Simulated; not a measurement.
# FeNi3 (R-3m): scan of one input key

The task is a scan of one input key, for FeNi3 (R-3m).

Computed with the Python package of the program. Level of theory: DFT PBEsol, plane waves, PAW.

### Step 1. The system

Symmetry: R-3m, No. 166, trigonal system. The conventional cell has a = 2.499 Å, b = 2.499 Å, c = 24.516 Å, α = 90.00°, β = 90.00°, γ = 120.00°. Fe (site symmetry -3m) has 6 Ni at 2.49 Å and 6 Fe at 2.50 Å as nearest neighbours. Around Ni (site symmetry 3m) lie 3 Fe at 2.49 Å and 9 Ni at 2.50 to 2.51 Å. Ni (site symmetry -3m) is surrounded by 12 Ni at 2.50 to 2.51 Å.

The script holds or builds the structure itself.

### Step 2. The code

feni3_edit.py

```python
# -*- coding: utf-8 -*-
"""Editing single keys of the input for FeNi3."""

import logging
import sys

import dft as az

logging.basicConfig(stream=sys.stdout, format="[%(levelname)s] %(message)s")
logger = logging.getLogger("dft_job")
logger.setLevel(logging.INFO)

structure = (
    az.Lattice.of((1.249371, 0.721325, 8.172075), (-1.249371, 0.721325, 8.172075), (0.0, -1.442649, 8.172075))
    .atom("Fe", (0.0, 0.0, 0.0), moment=4.5)
    .atom("Ni", (0.25031, 0.25031, 0.25031), moment=-2.0)
    .atom("Ni", (0.5, 0.5, 0.5), moment=2.0)
    .atom("Ni", (0.74969, 0.74969, 0.74969), moment=-2.0)
)

setup = (
    structure.calculation()
    .functional(az.Functional.PBESOL)
    .basis(34 * az.Ry)
    .kpoints(11, 11, 11)
    .occupations(az.OccupationsMethod.COLD)
    .spin("collinear")
    .band_table()
)
typed = setup.input()
rows = []
for value in [4, 6, 9]:
    edited = typed.set(az.key.basis.ecutrho_ratio, value)
    rep = az.Session.from_dict(edited).plan().execute().report
    rows.append((value, rep["free_energy_ev"], rep["n_iterations"], len(rep["eigenvalues_ev"][0]) if "eigenvalues_ev" in rep else 0))
lines = [",".join(["density ratio", "F eV", "iterations", "bands listed"])] + [",".join(f"{v:.4f}" if isinstance(v, float) else str(v) for v in row) for row in rows]
print("\n".join(lines))
with open("edit.csv", "w") as handle:
    handle.write("\n".join(lines) + "\n")
print(edited.to_yaml())
```

### Step 3. The run

The run is started by

```sh
$ python feni3_edit.py
```

The program printed:

```text
DeckWarning: where an SCF of this run starts from atoms to list the orders of its open shells, Fe (site 0, from 0) starts with 4.00 μB on its 3d shell, in the place of the 4.50 μB that the deck gives it: its open shells can hold no more by Hund's first rule. To start from spheres of the given moment, type scf.initial_density.shell_occupations: []
RunWarning: the starting moments were not kept: 2 of 4 ended reversed and 2 kept their direction, counting a site from 0.1 μB. The largest reversed, site 1 (counted from 0, in the order of the report's site_moments_mub), started with -2.0 μB and closes at +6.9e-1 μB in its sphere. The SCF closed on another magnetic arrangement than the starting moments describe; that does not show which of the [...]
density ratio,F eV,iterations,bands listed
4,-21863.7493,20,49
6,-21863.7493,19,49
9,-21863.7493,19,49
crystal:
  lattice:
    - [1.249371, 0.721325, 8.172075]
    - [-1.249371, 0.721325, 8.172075]
    - [0.0, -1.442649, 8.172075]
  atoms:
    - { symbol: Fe, position: [0.0, 0.0, 0.0], spin: 4.5 }
    - { symbol: Ni, position: [0.25031, 0.25031, 0.25031], spin: -2.0 }
    - { symbol: Ni, position: [0.5, 0.5, 0.5], spin: 2.0 }
    - { symbol: Ni, position: [0.74969, 0.74969, 0.74969], spin: -2.0 }
basis:
  ecutwfc: 462.593566181796
  ecutrho_ratio: 9
kpoints:
  mp_grid:
    grid: [11, 11, 11]
hamiltonian:
  xc: pbesol
magnetization:
  spin_polarized: true
scf:
  occupations:
    method: cold
output:
  eigenvalues: true
```

(Warnings from the package without file and line, shortened, repeats left out.)

Run time: 5.6 min. Hardware: 1 thread of Arm Neoverse V1, shared host; peak memory 0.95 GiB.

Lines on the test bed's own set-up are left out of the output.

A comment line of the script is reworded here; the code is as run.

### Step 4. The engine's runs

From the records of these 3 runs:

| run | basis.ecutrho_ratio | energy from run 3 (meV/atom) | moment (μB/cell) | SCF cycles | CPU time (s) |
| --- | --- | --- | --- | --- | --- |
| 1 | 4 | 0.00 | 4.36 | 20 | 110 |
| 2 | 6 | 0.00 | 4.36 | 19 | 110 |
| 3 | 9 | 0.00 | 4.36 | 19 | 110 |

Energies are free energies F = E - TS of the smeared occupations. 

### Step 5. Outcome

```
                              quantity           value
                         runs compared               3
       last run but one, from the last  -0.00 meV/atom
within 5 meV/atom of the last run from               4
```

From basis.ecutrho_ratio 4 on, the energy stays within 1 meV/atom of the last run. Notes:
- The SCF didn't keep the moments it started from (some shrank, vanished or turned); what is printed is the state reached.
- The mesh is modest for a metal, so energies can be off by several to tens of meV an atom and pressures by half a GPa or more; differences at equal mesh fare better.
- The structure comes from a database of computed cells and needn't be a stable or known phase. The starting moments were not kept in at least one run, so it stands on a weaker or other magnetic state than the one typed.
